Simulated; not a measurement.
# CHGeSi (doublet): one geometry, many settings

What do other methods and options give for CHGeSi (doublet) at this geometry, and how long do they take?

Method: the settings change from run to run; program: unnamed code, Gaussian basis.

25 further runs of the same task are left out: 11 that didn't finish, 14 set aside as unsound or not needed.

**1. The geometry**

The geometry is a PBE0/def2-TZVP stationary point (not a proven minimum) of the parent state, kept for this charge and spin. No spin-orbit coupling is included. The filled d shell of Ge may be among the frozen orbitals whatever the setting's name suggests; the logs give the count.

4 atoms, charge 0, spin multiplicity 2.

Atoms are counted from 1 here; the program's logs count them from 0.

Bond lengths: C1–Ge2 2.088 Å, C1–Si3 1.744 Å, C1–H4 1.081 Å, Ge2–Si3 2.391 Å. Angles: Ge2–C1–Si3 76.6°, Ge2–C1–H4 130.3°, Si3–C1–H4 153.1°, C1–Ge2–Si3 45.2°, C1–Si3–Ge2 58.2°.

**2. BCCD on ROHF/cc-pVDZ**

Input file in.yaml:

```yaml
crystal:
  periodic: [false, false, false]
  atoms:
    - {symbol: C, position_ang: [0.000000, -1.167235, -0.918730]}
    - {symbol: Ge, position_ang: [0.000000, 0.051595, 0.777104]}
    - {symbol: Si, position_ang: [0.000000, 0.446300, -1.580923]}
    - {symbol: H, position_ang: [0.000000, -2.245258, -1.005219]}
basis:
  gaussian: {orbitals: cc-pVDZ}
magnetization: {spin_polarized: false, initial_magnetization: 1}
correlation: {method: bccd, electrons: outside_noble_gas}
scf: {lower_state_search: off}
output: {forces: true}
```

Command:

```
$ dft run in.yaml --threads 1 --pin off --events-out ev --progress --plain --max-ram 2393MiB
```

Output, cut to the lines that bear on the results:

```text
Functional definition: HF
  name "HF"
  cite "Fock, Z. Phys. 61, 126 (1930) doi:10.1007/BF01340294"
  parent pbe
[...]
691 factors; integrals over basis functions are off by at most 6.2e-4 eV
[...]
mean field -65378.58141338 eV, -2402.6185517477 hartree, gradient 1.9e-6 eV, S^2 0.750000; 0 other end points of the search recorded, 0 dependent functions left out
20 core orbitals not correlated: weight in the atoms' cores, before any rotation towards them, 0.999 or more for the frozen orbitals, at most 0.000 for the correlated occupied ones
reference -65378.58141338 eV, -2402.6185517477 hartree; 7, 6 occupied and 37, 38 virtual orbitals, 691 factors
second order -7.88616780 eV of doubles, -0.07403831 eV of singles
cycle   1  -8.21175777 eV  change   -2.5e-1 eV  update   1.0e-1
[...]
cycle  20  -8.60197233 eV  change    1.3e-7 eV  update   5.9e-7
[...]
Total energy: -65387.18338572 eV, -2402.9346684003 hartree
Atom 0 at     0.000000    -1.167235    -0.918730 Å, force    -0.000000     1.498519     0.844673 eV/Å
Atom 1 at     0.000000     0.051595     0.777104 Å, force    -0.000000    -1.070482    -0.033723 eV/Å
Atom 2 at     0.000000     0.446300    -1.580923 Å, force    -0.000000     0.104064    -0.992500 eV/Å
Atom 3 at     0.000000    -2.245258    -1.005219 Å, force     0.000000    -0.532101     0.181550 eV/Å
Dipole moment:     0.000000    -0.084123     0.046173 e Å
Checks for a lower state left out: starts, cluster_reference, orbital_swaps, neighbouring_geometries, increment
```

Run time: 8.5 s. Hardware: 1 thread of Intel Xeon Platinum 8488C, shared host; peak memory 0.28 GiB.

From the report: correlation -8.6020 eV; largest double amplitude 0.09.

**3. CCSD/cc-pVDZ**

in.yaml: that of step 2 with these lines changed.

```diff
@@ -9,5 +9,4 @@
   gaussian: {orbitals: cc-pVDZ}
-magnetization: {spin_polarized: false, initial_magnetization: 1}
-correlation: {method: bccd, electrons: outside_noble_gas}
-scf: {lower_state_search: off}
-output: {forces: true}
+magnetization: {spin_polarized: true, initial_magnetization: 1}
+hamiltonian: {xc: {name: PBE}}
+correlation: {method: ccsd, electrons: outside_noble_gas}
```

Same command.

Output, cut to the lines that bear on the results:

```text
Functional definition: PBE
  name "PBE"
  cite "Perdew, Burke & Ernzerhof, Phys. Rev. Lett. 77, 3865 (1996) doi:10.1103/PhysRevLett.77.3865"
  parent pbe
[...]
691 factors; integrals over basis functions are off by at most 6.2e-4 eV
[...]
mean field -65431.81971625 eV, -2404.5750232918 hartree, gradient 2.0e-6 eV, S^2 0.755458; 1 other end points of the search recorded, 0 dependent functions left out
20 core orbitals not correlated: weight in the atoms' cores, before any rotation towards them, 0.999 or more for the frozen orbitals, at most 0.000 for the correlated occupied ones
reference -65377.81932192 eV, -2402.5905454031 hartree; 7, 6 occupied and 37, 38 virtual orbitals, 691 factors
second order -8.43560859 eV of doubles, -0.41099207 eV of singles
cycle   1  -8.49865173 eV  change    3.4e-1 eV  update   1.1e-1
[...]
cycle  14  -8.98206901 eV  change    1.6e-5 eV  update   8.1e-6
Total energy: -65386.80139093 eV, -2402.9206303509 hartree
```

It took 5.5 s on 1 thread of Intel Xeon Platinum 8488C, shared host.

From the report: ⟨S²⟩ of the determinant 0.755 (pure doublet: 0.75); correlation -8.9821 eV; T1 0.020; largest double amplitude 0.09. The orbitals are Kohn-Sham ones, so correlation energy and T1 don't compare with those on Hartree-Fock orbitals.

**4. HF/6-31G**

in.yaml: that of step 3 with these lines changed.

```diff
@@ -8,5 +8,6 @@
 basis:
-  gaussian: {orbitals: cc-pVDZ}
+  gaussian: {orbitals: 6-31G}
 magnetization: {spin_polarized: true, initial_magnetization: 1}
-hamiltonian: {xc: {name: PBE}}
-correlation: {method: ccsd, electrons: outside_noble_gas}
+hamiltonian: {xc: hf}
+scf: {lower_state_search: off}
+output: {forces: true, orbitals: {seedname: orbitals}}
```

Launched as before.

Output, cut to the lines that bear on the results:

```text
Functional definition: HF
  name "HF"
  cite "Fock, Z. Phys. 61, 126 (1930) doi:10.1007/BF01340294"
  parent pbe
[...]
549 factors; integrals over basis functions are off by at most 3.1e-4 eV
[...]
mean field -65368.68304703 eV, -2402.2547934935 hartree, gradient 4.7e-6 eV, S^2 0.926635; 0 other end points of the search recorded, 0 dependent functions left out
[...]
reference -65368.68304703 eV, -2402.2547934935 hartree; 27, 26 occupied and 26, 27 virtual orbitals, 549 factors
Total energy: -65368.68304703 eV, -2402.2547934935 hartree
Atom 0 at     0.000000    -1.167235    -0.918730 Å, force     0.000000     0.192965     1.531073 eV/Å
Atom 1 at     0.000000     0.051595     0.777104 Å, force    -0.000000    -1.325831     0.487242 eV/Å
Atom 2 at     0.000000     0.446300    -1.580923 Å, force    -0.000000     0.596259    -2.028303 eV/Å
Atom 3 at     0.000000    -2.245258    -1.005219 Å, force    -0.000000     0.536607     0.009989 eV/Å
Dipole moment:    -0.000000    -0.134689     0.036150 e Å
Checks for a lower state left out: stability, starts, cluster_reference, orbital_swaps, neighbouring_geometries, increment
```

Run time: 1.2 s. Hardware: 1 thread of Intel Xeon Platinum 8488C, shared host.

From the report: ⟨S²⟩ of the determinant 0.927 (pure doublet: 0.75).

**5. CISD/cc-pVDZ**

Input file in.yaml:

```yaml
crystal:
  periodic: [false, false, false]
  atoms:
    - {symbol: C, position_ang: [0.000000, -1.167235, -0.918730]}
    - {symbol: Ge, position_ang: [0.000000, 0.051595, 0.777104]}
    - {symbol: Si, position_ang: [0.000000, 0.446300, -1.580923]}
    - {symbol: H, position_ang: [0.000000, -2.245258, -1.005219]}
basis:
  gaussian: {orbitals: cc-pVDZ}
magnetization: {spin_polarized: false, initial_magnetization: 1}
correlation: {active_space: {ras: {orbitals: [6, 1, 37], electrons: 13, max_holes: 2, max_particles: 2}, fixed_orbitals: true}}
scf: {lower_state_search: off}
output: {forces: true}
```

Launched as before.

Output, cut to the lines that bear on the results:

```text
Functional definition: HF
  name "HF"
  cite "Fock, Z. Phys. 61, 126 (1930) doi:10.1007/BF01340294"
  parent pbe
[...]
691 factors; integrals over basis functions are off by at most 6.2e-4 eV
[...]
mean field -65378.58141338 eV, -2402.6185517477 hartree, gradient 1.9e-6 eV, S^2 0.750000; 0 other end points of the search recorded, 0 dependent functions left out
reference -65378.58141338 eV, -2402.6185517477 hartree; 27, 26 occupied and 37, 38 virtual orbitals, 691 factors
state -65386.17879351 eV, -2402.8977503177 hartree
[...]
Total energy: -65386.17879351 eV, -2402.8977503177 hartree
Atom 0 at     0.000000    -1.167235    -0.918730 Å, force     0.000000     1.692694     0.896589 eV/Å
Atom 1 at     0.000000     0.051595     0.777104 Å, force     0.000000    -1.196254    -0.221015 eV/Å
Atom 2 at     0.000000     0.446300    -1.580923 Å, force     0.000000    -0.139983    -0.878312 eV/Å
Atom 3 at     0.000000    -2.245258    -1.005219 Å, force    -0.000000    -0.356457     0.202738 eV/Å
Dipole moment:    -0.000000    -0.084176     0.049989 e Å
Checks for a lower state left out: starts, cluster_reference, orbital_swaps, neighbouring_geometries, increment
```

Run time: 9 s. Hardware: 1 thread of Intel Xeon Platinum 8488C, shared host; peak memory 0.25 GiB.

From the report: 67,617 determinants.

**6. CCSD(T)/6-31G**

Input file in.yaml:

```yaml
crystal:
  periodic: [false, false, false]
  atoms:
    - {symbol: C, position_ang: [0.000000, -1.167235, -0.918730]}
    - {symbol: Ge, position_ang: [0.000000, 0.051595, 0.777104]}
    - {symbol: Si, position_ang: [0.000000, 0.446300, -1.580923]}
    - {symbol: H, position_ang: [0.000000, -2.245258, -1.005219]}
basis:
  gaussian: {orbitals: 6-31G}
magnetization: {spin_polarized: false, initial_magnetization: 1}
hamiltonian: {xc: {name: B3LYP}}
correlation: {method: ccsd_t, electrons: valence}
accuracy: high
scf: {lower_state_search: light}
```

The command is unchanged.

Output, cut to the lines that bear on the results:

```text
Functional definition: B3LYP
  name "B3LYP"
  cite "Stephens, Devlin, Chabalowski & Frisch, J. Phys. Chem. 98, 11623 (1994) doi:10.1021/j100096a001"
  cite "Becke, Phys. Rev. A 38, 3098 (1988) doi:10.1103/PhysRevA.38.3098"
  cite "Lee, Yang & Parr, Phys. Rev. B 37, 785 (1988) doi:10.1103/PhysRevB.37.785"
  cite "Vosko, Wilk & Nusair, Can. J. Phys. 58, 1200 (1980) doi:10.1139/p80-159"
[...]
1030 factors; integrals over basis functions are off by at most 4.3e-9 eV
[...]
mean field -65437.24495429 eV, -2404.7743971125 hartree, gradient 1.7e-8 eV, S^2 0.750000; 1 other end points of the search recorded, 0 dependent functions left out
[...]
15 core orbitals not correlated: weight in the atoms' cores, before any rotation towards them, 1.000 or more for the frozen orbitals, at most 0.000 for the correlated occupied ones
reference -65368.01534046 eV, -2402.2302557296 hartree; 12, 11 occupied and 26, 27 virtual orbitals, 1030 factors
second order -10.02006388 eV of doubles, -0.39188099 eV of singles
cycle   1  -9.52767007 eV  change    8.7e-1 eV  update   1.0e-1
[...]
cycle  27  -9.99861151 eV  change   -1.0e-9 eV  update   1.4e-9
perturbative correction -0.39760811 eV, -0.0146118285 hartree
Total energy: -65378.41156007 eV, -2402.6123097537 hartree
```

Run time: 12 s. Hardware: 1 thread of Intel Xeon Platinum 8488C, shared host; peak memory 0.28 GiB.

From the report: correlation -10.3962 eV; T1 0.016; largest double amplitude 0.11. The orbitals are Kohn-Sham ones, so correlation energy and T1 don't compare with those on Hartree-Fock orbitals.

**7. BCCD(T) on ROHF/cc-pVDZ**

in.yaml: that of step 6 with these lines changed.

```diff
@@ -8,7 +8,6 @@
 basis:
-  gaussian: {orbitals: 6-31G}
+  gaussian: {orbitals: cc-pVDZ}
 magnetization: {spin_polarized: false, initial_magnetization: 1}
-hamiltonian: {xc: {name: B3LYP}}
-correlation: {method: ccsd_t, electrons: valence}
+correlation: {method: bccd_t, electrons: outside_noble_gas, diis_vectors: 1}
 accuracy: high
-scf: {lower_state_search: light}
+scf: {lower_state_search: full}
```

Same command.

Output, cut to the lines that bear on the results:

```text
Functional definition: HF
  name "HF"
  cite "Fock, Z. Phys. 61, 126 (1930) doi:10.1007/BF01340294"
  parent pbe
[...]
1367 factors; integrals over basis functions are off by at most 4.4e-9 eV
[...]
mean field -65378.58152687 eV, -2402.6185559182 hartree, gradient 2.9e-8 eV, S^2 0.750000; 12 other end points of the search recorded, 0 dependent functions left out
[...]
determinant -65378.58152687 eV, -2402.6185559182 hartree, with singles and doubles -65387.20409065 eV, -2402.9354292925 hartree
determinant -65377.08981667 eV, -2402.5637365794 hartree, with singles and doubles -65385.15674863 eV, -2402.8601908613 hartree
determinant -65376.46880910 eV, -2402.5409149723 hartree, with singles and doubles -65385.17885507 eV, -2402.8610032577 hartree
determinant -65375.22434733 eV, -2402.4951818457 hartree, with singles and doubles -65384.16116663 eV, -2402.8236038973 hartree
20 core orbitals not correlated: weight in the atoms' cores, before any rotation towards them, 0.999 or more for the frozen orbitals, at most 0.000 for the correlated occupied ones
reference -65378.58152687 eV, -2402.6185559182 hartree; 7, 6 occupied and 37, 38 virtual orbitals, 1367 factors
second order -7.88619638 eV of doubles, -0.07403834 eV of singles
cycle   1  -8.59890173 eV  change    2.4e-2 eV  update   7.8e-3
[...]
cycle  88  -8.60197651 eV  change  -3.6e-10 eV  update   1.6e-9
perturbative correction -0.51802117 eV, -0.0190369267 hartree
Total energy: -65387.70152454 eV, -2402.9537096509 hartree
```

Run time: 32 s. Hardware: 1 thread of Intel Xeon Platinum 8488C, shared host; peak memory 0.32 GiB.

From the report: correlation -9.1200 eV; largest double amplitude 0.09.

**8. All runs side by side**

Where basis and cores are those of an earlier RCCSDT(Q)/cc-pVDZ run (-65387.7736 eV), and the state is the same kind, the miss against it is given.

```
                            level         correlated  functions  energy (eV)  from RCCSDT(Q) (meV)   time
             BCCD on ROHF/cc-pVDZ  outside noble gas         64  -65387.1834                 590.2  8.5 s
   CCSD/cc-pVDZ (on PBE orbitals)  outside noble gas         64  -65386.8014                 972.2  5.5 s
                         HF/6-31G                            53  -65368.6830                        1.2 s
                     CISD/cc-pVDZ  outside noble gas         64  -65386.1788                1594.8    9 s
CCSD(T)/6-31G (on B3LYP orbitals)            valence         53  -65378.4116                         12 s
          BCCD(T) on ROHF/cc-pVDZ  outside noble gas         64  -65387.7015                  72.1   32 s
```

**9. Outcome**

| quantity | value |
| --- | --- |
| runs | 6 |
| quickest | HF/6-31G, 1.2 s |
| slowest | BCCD(T) on ROHF/cc-pVDZ, 32 s |

**Reading.** Total energies in different bases, with other cores or another treatment of relativity can't be set against each other. BCCD(T) on ROHF/cc-pVDZ took 27 times as long as HF/6-31G; the jobs differ in more than the method. Among the correlated runs with a miss given, it spans +72 to +1595 meV. Cores frozen from Kohn-Sham orbitals shift the total energy.
